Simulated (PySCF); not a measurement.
# Ge, Ge⁺, Ge²⁺, Ge³⁺: ionisation energies in x2c-TZVPPall plus 1 even-tempered diffuse shell per l, part 2 of 4

Aim: the ionisation energy of germanium from differences of total energies, at each level of theory, and how far each lands from the tabulated value where there is one.

PySCF 2.14.0; x2c-TZVPPall plus 1 even-tempered diffuse shell per l, scalar relativity by spin-free X2C-1e. The scripts are equivalent inputs of a driver's runs. The steps go on from the part before.

## (4) Ge⁺

#### UHF

File input.py:

```python
from pyscf import gto, scf, dft, mp, cc
import basis_set_exchange as bse
mol = gto.M(atom="Ge 0 0 0", charge=1, spin=1, symmetry="D2h",
            basis=gto.basis.parse(bse.get_basis("x2c-TZVPPall", elements=["Ge"], fmt="nwchem", augment_diffuse=1)),
            nucmod="G")
mf = scf.UHF(mol).sfx2c1e()
mf.irrep_nelec = {'Ag': (6, 6), 'B1g': (1, 1), 'B2g': (1, 1), 'B3g': (1, 1), 'B1u': (2, 2), 'B2u': (3, 2), 'B3u': (2, 2)}
mf.kernel()
```

Log:

```text
damping factor = 0
level_shift factor = 0
DIIS = <class 'pyscf.scf.diis.CDIIS'>
diis_start_cycle = 1
diis_space = 10
diis_damp = 0
SCF conv_tol = 1e-09
SCF conv_tol_grad = None
number electrons alpha = 16  beta = 15
cycle= 1 E= -2096.77599557012  delta_E= -0.00316  |g|= 0.0197  |ddm|= 0.0549
cycle= 2 E= -2096.77642483148  delta_E= -0.000429  |g|= 0.00755  |ddm|= 0.0199
cycle= 3 E= -2096.77649988489  delta_E= -7.51e-05  |g|= 0.000492  |ddm|= 0.0127
cycle= 4 E= -2096.77650017902  delta_E= -2.94e-07  |g|= 0.000236  |ddm|= 0.00123
cycle= 5 E= -2096.77650020177  delta_E= -2.27e-08  |g|= 4.98e-05  |ddm|= 0.000318
cycle= 6 E= -2096.7765002055  delta_E= -3.73e-09  |g|= 5.86e-06  |ddm|= 0.00021
cycle= 7 E= -2096.77650020554  delta_E= -4.18e-11  |g|= 8.19e-07  |ddm|= 2.53e-05
converged SCF energy = -2096.77650020554  <S^2> = 0.76013817  2S+1 = 2.0101126
```

It used 2 s of CPU time after the integrals (shared host).

The occupied shells:

```
shell  electrons  mean orbital energy (eV)  spread (eV)  rms radius (bohr)
 1s α          1                  -11188.6            0             0.0542
 1s β          1                  -11188.6            0             0.0542
 2s α          1                   -1463.2            0              0.227
 2s β          1                   -1463.2            0              0.227
 2p α          3                   -1275.2        0.036              0.203
 2p β          3                   -1275.1        0.139              0.203
 3s α          1                   -210.72            0              0.667
 3s β          1                   -210.61            0              0.667
 3p α          3                   -150.96        0.030              0.701
 3p β          3                   -150.81        0.474              0.701
 3d α          5                   -52.698        0.301              0.813
 3d β          5                   -52.625        0.480              0.813
 4s α          1                   -24.589            0               2.24
 4s β          1                   -22.297            0               2.24
 4p α          1                   -15.521            0               2.80
```

⟨S²⟩ = 0.760, ⟨L²⟩ = 2.03.

Spin-orbit constants on these orbitals (cm⁻¹; bare nucleus, screened nucleus, mean field): 4p 1179, 1106, 1056. To first order in LS coupling the lowest level has J = 1/2 and lies 0.131 eV below the centre of the term.

#### LDA

input.py, as changed from the run before:

```diff
@@ -5,3 +5,3 @@
             nucmod="G")
-mf = scf.UHF(mol).sfx2c1e()
+mf = dft.UKS(mol, xc="LDA,VWN").sfx2c1e()
 mf.irrep_nelec = {'Ag': (6, 6), 'B1g': (1, 1), 'B2g': (1, 1), 'B3g': (1, 1), 'B1u': (2, 2), 'B2u': (3, 2), 'B3u': (2, 2)}
```

Log:

```text
damping factor = 0
level_shift factor = 0
DIIS = <class 'pyscf.scf.diis.CDIIS'>
diis_start_cycle = 1
diis_space = 10
diis_damp = 0
SCF conv_tol = 1e-09
SCF conv_tol_grad = None
number electrons alpha = 16  beta = 15
XC functionals = LDA,VWN
    P. A. M. Dirac.,  Math. Proc. Cambridge Philos. Soc. 26, 376 (1930)
    F. Bloch.,  Z. Phys. 57, 545 (1929)
    S. H. Vosko, L. Wilk, and M. Nusair.,  Can. J. Phys. 58, 1200 (1980)
cycle= 1 E= -2095.11956163352  delta_E= -0.0109  |g|= 0.284  |ddm|= 0.281
cycle= 2 E= -2095.11262418634  delta_E= 0.00694  |g|= 0.365  |ddm|= 0.206
cycle= 3 E= -2095.12896051481  delta_E= -0.0163  |g|= 0.00479  |ddm|= 0.129
cycle= 4 E= -2095.1289650306  delta_E= -4.52e-06  |g|= 0.000175  |ddm|= 0.0052
cycle= 5 E= -2095.12896504046  delta_E= -9.86e-09  |g|= 7.97e-06  |ddm|= 0.000262
cycle= 6 E= -2095.12896504047  delta_E= -1.41e-11  |g|= 2.78e-07  |ddm|= 6.45e-06
converged SCF energy = -2095.12896504047  <S^2> = 0.75081844  2S+1 = 2.0008183
```

It used 0.44 s of CPU time after the integrals (shared host).

#### PBE

input.py, as changed from the run before:

```diff
@@ -5,3 +5,3 @@
             nucmod="G")
-mf = dft.UKS(mol, xc="LDA,VWN").sfx2c1e()
+mf = dft.UKS(mol, xc="PBE").sfx2c1e()
 mf.irrep_nelec = {'Ag': (6, 6), 'B1g': (1, 1), 'B2g': (1, 1), 'B3g': (1, 1), 'B1u': (2, 2), 'B2u': (3, 2), 'B3u': (2, 2)}
```

Log:

```text
damping factor = 0
level_shift factor = 0
DIIS = <class 'pyscf.scf.diis.CDIIS'>
diis_start_cycle = 1
diis_space = 10
diis_damp = 0
SCF conv_tol = 1e-09
SCF conv_tol_grad = None
number electrons alpha = 16  beta = 15
XC functionals = PBE
    J. P. Perdew, K. Burke, and M. Ernzerhof.,  Phys. Rev. Lett. 77, 3865 (1996)
    J. P. Perdew, K. Burke, and M. Ernzerhof.,  Phys. Rev. Lett. 78, 1396 (1997)
    J. P. Perdew, K. Burke, and M. Ernzerhof.,  Phys. Rev. Lett. 77, 3865 (1996)
    J. P. Perdew, K. Burke, and M. Ernzerhof.,  Phys. Rev. Lett. 78, 1396 (1997)
cycle= 1 E= -2098.12765790111  delta_E= -0.00972  |g|= 0.233  |ddm|= 0.238
cycle= 2 E= -2098.12306897742  delta_E= 0.00459  |g|= 0.299  |ddm|= 0.173
cycle= 3 E= -2098.13409288324  delta_E= -0.011  |g|= 0.00307  |ddm|= 0.106
cycle= 4 E= -2098.13409491581  delta_E= -2.03e-06  |g|= 0.000238  |ddm|= 0.00358
cycle= 5 E= -2098.1340949322  delta_E= -1.64e-08  |g|= 6.77e-06  |ddm|= 0.000288
cycle= 6 E= -2098.13409493224  delta_E= -4.32e-11  |g|= 1.22e-06  |ddm|= 1.31e-05
converged SCF energy = -2098.13409493224  <S^2> = 0.75186666  2S+1 = 2.0018658
```

CPU time 0.75 s on a shared host, the integrals not counted.

#### PBE0

input.py, as changed from the run before:

```diff
@@ -5,3 +5,3 @@
             nucmod="G")
-mf = dft.UKS(mol, xc="PBE").sfx2c1e()
+mf = dft.UKS(mol, xc="PBE0").sfx2c1e()
 mf.irrep_nelec = {'Ag': (6, 6), 'B1g': (1, 1), 'B2g': (1, 1), 'B3g': (1, 1), 'B1u': (2, 2), 'B2u': (3, 2), 'B3u': (2, 2)}
```

Log:

```text
damping factor = 0
level_shift factor = 0
DIIS = <class 'pyscf.scf.diis.CDIIS'>
diis_start_cycle = 1
diis_space = 10
diis_damp = 0
SCF conv_tol = 1e-09
SCF conv_tol_grad = None
number electrons alpha = 16  beta = 15
XC functionals = PBE0
    C. Adamo and V. Barone.,  J. Chem. Phys. 110, 6158 (1999)
    M. Ernzerhof and G. E. Scuseria.,  J. Chem. Phys. 110, 5029 (1999)
cycle= 1 E= -2098.1594395708  delta_E= -0.00749  |g|= 0.132  |ddm|= 0.174
cycle= 2 E= -2098.159054991  delta_E= 0.000385  |g|= 0.141  |ddm|=  0.1
cycle= 3 E= -2098.16144917133  delta_E= -0.00239  |g|= 0.00292  |ddm|= 0.0497
cycle= 4 E= -2098.16145082877  delta_E= -1.66e-06  |g|= 0.000313  |ddm|= 0.00202
cycle= 5 E= -2098.16145085111  delta_E= -2.23e-08  |g|= 8.3e-06  |ddm|= 0.000233
cycle= 6 E= -2098.16145085117  delta_E= -6.23e-11  |g|= 5.1e-07  |ddm|= 1.76e-05
converged SCF energy = -2098.16145085117  <S^2> = 0.75305371  2S+1 = 2.0030514
```

CPU time 0.82 s on a shared host, the integrals not counted.

#### r2SCAN

input.py, as changed from the run before:

```diff
@@ -5,3 +5,3 @@
             nucmod="G")
-mf = dft.UKS(mol, xc="PBE0").sfx2c1e()
+mf = dft.UKS(mol, xc="R2SCAN").sfx2c1e()
 mf.irrep_nelec = {'Ag': (6, 6), 'B1g': (1, 1), 'B2g': (1, 1), 'B3g': (1, 1), 'B1u': (2, 2), 'B2u': (3, 2), 'B3u': (2, 2)}
```

Log:

```text
damping factor = 0
level_shift factor = 0
DIIS = <class 'pyscf.scf.diis.CDIIS'>
diis_start_cycle = 1
diis_space = 10
diis_damp = 0
SCF conv_tol = 1e-09
SCF conv_tol_grad = None
number electrons alpha = 16  beta = 15
XC functionals = R2SCAN
    J. W. Furness, A. D. Kaplan, J. Ning, J. P. Perdew, and J. Sun.,  J. Phys. Chem. Lett. 11, 8208-8215 (2020)
    J. W. Furness, A. D. Kaplan, J. Ning, J. P. Perdew, and J. Sun.,  J. Phys. Chem. Lett. 11, 9248-9248 (2020)
    J. W. Furness, A. D. Kaplan, J. Ning, J. P. Perdew, and J. Sun.,  J. Phys. Chem. Lett. 11, 8208-8215 (2020)
    J. W. Furness, A. D. Kaplan, J. Ning, J. P. Perdew, and J. Sun.,  J. Phys. Chem. Lett. 11, 9248-9248 (2020)
cycle= 1 E= -2098.39506781671  delta_E= -0.0107  |g|= 0.156  |ddm|= 0.202
cycle= 2 E= -2098.3936310928  delta_E= 0.00144  |g|= 0.188  |ddm|= 0.124
cycle= 3 E= -2098.39803217557  delta_E= -0.0044  |g|= 0.00228  |ddm|= 0.0654
cycle= 4 E= -2098.39803373701  delta_E= -1.56e-06  |g|= 0.000356  |ddm|= 0.00216
cycle= 5 E= -2098.39803376253  delta_E= -2.55e-08  |g|= 1.23e-05  |ddm|= 0.000271
cycle= 6 E= -2098.39803376264  delta_E= -1.03e-10  |g|= 1.29e-06  |ddm|= 2.78e-05
converged SCF energy = -2098.39803376264  <S^2> = 0.75480547  2S+1 = 2.0047997
```

It used 1.6 s of CPU time after the integrals (shared host).

#### r2SCAN0

input.py, as changed from the run before:

```diff
@@ -5,3 +5,3 @@
             nucmod="G")
-mf = dft.UKS(mol, xc="R2SCAN").sfx2c1e()
+mf = dft.UKS(mol, xc="HYB_MGGA_XC_R2SCAN0").sfx2c1e()
 mf.irrep_nelec = {'Ag': (6, 6), 'B1g': (1, 1), 'B2g': (1, 1), 'B3g': (1, 1), 'B1u': (2, 2), 'B2u': (3, 2), 'B3u': (2, 2)}
```

Log:

```text
damping factor = 0
level_shift factor = 0
DIIS = <class 'pyscf.scf.diis.CDIIS'>
diis_start_cycle = 1
diis_space = 10
diis_damp = 0
SCF conv_tol = 1e-09
SCF conv_tol_grad = None
number electrons alpha = 16  beta = 15
XC functionals = HYB_MGGA_XC_R2SCAN0
    M. Bursch, H. Neugebauer, S. Ehlert, and S. Grimme.,  J. Chem. Phys. 156, 134105 (2022)
cycle= 1 E= -2098.3651001213  delta_E= -0.00771  |g|= 0.0922  |ddm|= 0.158
cycle= 2 E= -2098.36513200429  delta_E= -3.19e-05  |g|= 0.0927  |ddm|= 0.0769
cycle= 3 E= -2098.36618188718  delta_E= -0.00105  |g|= 0.00305  |ddm|= 0.0324
cycle= 4 E= -2098.36618538789  delta_E= -3.5e-06  |g|= 0.000342  |ddm|= 0.00313
cycle= 5 E= -2098.36618542508  delta_E= -3.72e-08  |g|= 1.99e-05  |ddm|= 0.000408
cycle= 6 E= -2098.36618542534  delta_E= -2.66e-10  |g|= 2.12e-06  |ddm|= 4.74e-05
converged SCF energy = -2098.36618542534  <S^2> = 0.75541723  2S+1 = 2.0054099
```

It used 1.6 s of CPU time after the integrals (shared host).

#### BLYP

input.py, as changed from the run before:

```diff
@@ -5,3 +5,3 @@
             nucmod="G")
-mf = dft.UKS(mol, xc="HYB_MGGA_XC_R2SCAN0").sfx2c1e()
+mf = dft.UKS(mol, xc="BLYP").sfx2c1e()
 mf.irrep_nelec = {'Ag': (6, 6), 'B1g': (1, 1), 'B2g': (1, 1), 'B3g': (1, 1), 'B1u': (2, 2), 'B2u': (3, 2), 'B3u': (2, 2)}
```

Log:

```text
damping factor = 0
level_shift factor = 0
DIIS = <class 'pyscf.scf.diis.CDIIS'>
diis_start_cycle = 1
diis_space = 10
diis_damp = 0
SCF conv_tol = 1e-09
SCF conv_tol_grad = None
number electrons alpha = 16  beta = 15
XC functionals = BLYP
    A. D. Becke.,  Phys. Rev. A 38, 3098 (1988)
    C. Lee, W. Yang, and R. G. Parr.,  Phys. Rev. B 37, 785 (1988)
    B. Miehlich, A. Savin, H. Stoll, and H. Preuss.,  Chem. Phys. Lett. 157, 200 (1989)
cycle= 1 E= -2098.52629325855  delta_E= -0.00985  |g|= 0.254  |ddm|= 0.254
cycle= 2 E= -2098.52065301187  delta_E= 0.00564  |g|= 0.328  |ddm|= 0.184
cycle= 3 E= -2098.53391085738  delta_E= -0.0133  |g|= 0.00317  |ddm|= 0.115
cycle= 4 E= -2098.53391341447  delta_E= -2.56e-06  |g|= 0.000251  |ddm|= 0.00469
cycle= 5 E= -2098.53391343158  delta_E= -1.71e-08  |g|= 1.24e-05  |ddm|= 0.000315
cycle= 6 E= -2098.53391343162  delta_E= -4.37e-11  |g|= 1.3e-06  |ddm|= 1.13e-05
converged SCF energy = -2098.53391343162  <S^2> = 0.75135312  2S+1 = 2.0013527
```

It used 0.73 s of CPU time after the integrals (shared host).

#### PBEsol

input.py, as changed from the run before:

```diff
@@ -5,3 +5,3 @@
             nucmod="G")
-mf = dft.UKS(mol, xc="BLYP").sfx2c1e()
+mf = dft.UKS(mol, xc="PBEsol").sfx2c1e()
 mf.irrep_nelec = {'Ag': (6, 6), 'B1g': (1, 1), 'B2g': (1, 1), 'B3g': (1, 1), 'B1u': (2, 2), 'B2u': (3, 2), 'B3u': (2, 2)}
```

Log:

```text
damping factor = 0
level_shift factor = 0
DIIS = <class 'pyscf.scf.diis.CDIIS'>
diis_start_cycle = 1
diis_space = 10
diis_damp = 0
SCF conv_tol = 1e-09
SCF conv_tol_grad = None
number electrons alpha = 16  beta = 15
XC functionals = PBEsol
    J. P. Perdew, A. Ruzsinszky, G. I. Csonka, O. A. Vydrov, G. E. Scuseria, L. A. Constantin, X. Zhou, and K. Burke.,  Phys. Rev. Lett. 100, 136406 (2008)
    J. P. Perdew, A. Ruzsinszky, G. I. Csonka, O. A. Vydrov, G. E. Scuseria, L. A. Constantin, X. Zhou, and K. Burke.,  Phys. Rev. Lett. 100, 136406 (2008)
cycle= 1 E= -2096.55906185102  delta_E= -0.01  |g|= 0.257  |ddm|= 0.251
cycle= 2 E= -2096.55349187571  delta_E= 0.00557  |g|= 0.329  |ddm|= 0.192
cycle= 3 E= -2096.56683359314  delta_E= -0.0133  |g|= 0.00377  |ddm|= 0.117
cycle= 4 E= -2096.56683629246  delta_E= -2.7e-06  |g|= 0.000216  |ddm|= 0.00367
cycle= 5 E= -2096.56683630642  delta_E= -1.4e-08  |g|= 6.69e-06  |ddm|= 0.000266
cycle= 6 E= -2096.56683630646  delta_E= -4e-11  |g|= 9.58e-07  |ddm|= 1.22e-05
converged SCF energy = -2096.56683630646  <S^2> = 0.75170293  2S+1 = 2.0017022
```

CPU time 0.73 s on a shared host, the integrals not counted.

#### B3LYP

input.py, as changed from the run before:

```diff
@@ -5,3 +5,3 @@
             nucmod="G")
-mf = dft.UKS(mol, xc="PBEsol").sfx2c1e()
+mf = dft.UKS(mol, xc="B3LYP").sfx2c1e()
 mf.irrep_nelec = {'Ag': (6, 6), 'B1g': (1, 1), 'B2g': (1, 1), 'B3g': (1, 1), 'B1u': (2, 2), 'B2u': (3, 2), 'B3u': (2, 2)}
```

Log:

```text
damping factor = 0
level_shift factor = 0
DIIS = <class 'pyscf.scf.diis.CDIIS'>
diis_start_cycle = 1
diis_space = 10
diis_damp = 0
SCF conv_tol = 1e-09
SCF conv_tol_grad = None
number electrons alpha = 16  beta = 15
XC functionals = B3LYP
    P. J. Stephens, F. J. Devlin, C. F. Chabalowski, and M. J. Frisch.,  J. Phys. Chem. 98, 11623 (1994)
cycle= 1 E= -2098.47323417926  delta_E= -0.00844  |g|= 0.165  |ddm|= 0.201
cycle= 2 E= -2098.47222776049  delta_E= 0.00101  |g|= 0.184  |ddm|= 0.12
cycle= 3 E= -2098.47633272903  delta_E= -0.0041  |g|= 0.00307  |ddm|= 0.0648
cycle= 4 E= -2098.47633421158  delta_E= -1.48e-06  |g|= 0.000219  |ddm|= 0.00207
cycle= 5 E= -2098.4763342251  delta_E= -1.35e-08  |g|= 1.74e-05  |ddm|= 0.000205
cycle= 6 E= -2098.47633422516  delta_E= -6e-11  |g|= 6.24e-07  |ddm|= 1.34e-05
converged SCF energy = -2098.47633422516  <S^2> = 0.75202983  2S+1 = 2.0020288
```

It used 0.85 s of CPU time after the integrals (shared host).

## (5) Ge⁺, continued

#### MP2 (valence)

input.py, as its differences from that of step 4:

```diff
@@ -5,4 +5,5 @@
             nucmod="G")
-mf = dft.UKS(mol, xc="B3LYP").sfx2c1e()
+mf = scf.UHF(mol).sfx2c1e()
 mf.irrep_nelec = {'Ag': (6, 6), 'B1g': (1, 1), 'B2g': (1, 1), 'B3g': (1, 1), 'B1u': (2, 2), 'B2u': (3, 2), 'B3u': (2, 2)}
 mf.kernel()
+mp.UMP2(mf, frozen=14).kernel()
```

No log was kept for this step.

It used 0.05 s of CPU time after the integrals (shared host).

With 3 electrons correlated, the MP2 correlation energy is -0.03678 hartree (-0.00250 same spin, -0.03427 opposite spin); the SCS form gives -0.04196. Largest pairs of shells: 4s-4s -0.0207, 4s-4p -0.0161, 4p-4p 0.0000.

#### MP2 (valence and next inner shell)

input.py, as changed from the run before:

```diff
@@ -8,2 +8,2 @@
 mf.kernel()
-mp.UMP2(mf, frozen=14).kernel()
+mp.UMP2(mf, frozen=5).kernel()
```

No log was kept for this step.

It used 0.14 s of CPU time after the integrals (shared host).

With 21 electrons correlated, the MP2 correlation energy is -0.31361 hartree (-0.09890 same spin, -0.21471 opposite spin); the SCS form gives -0.29062. Largest pairs of shells: 3d-3d -0.1093, 3p-3d -0.0844, 3p-3p -0.0214, 4s-4s -0.0207, 3s-3d -0.0192.

Radial density 4πr²ρ of Ge⁺ at UHF:

```
r (bohr)   density  spin density
0.000739     0.248         0.000
 0.00124     0.616         0.000
 0.00209      1.52         0.000
 0.00352      3.64         0.000
 0.00591      8.22         0.000
 0.00995      16.8         0.000
  0.0167      29.3         0.000
  0.0281      38.9         0.002
  0.0473      35.8         0.008
  0.0796      32.4         0.021
   0.134      45.0         0.020
   0.225      33.1        -0.010
   0.379      24.2         0.029
   0.637      26.0         0.011
    1.07      7.62         0.061
    1.80      2.14         0.427
    3.03     0.667         0.295
    5.10    0.0471         0.035
    8.58  2.19e-05         0.000
```

[end of part 2 of 4]
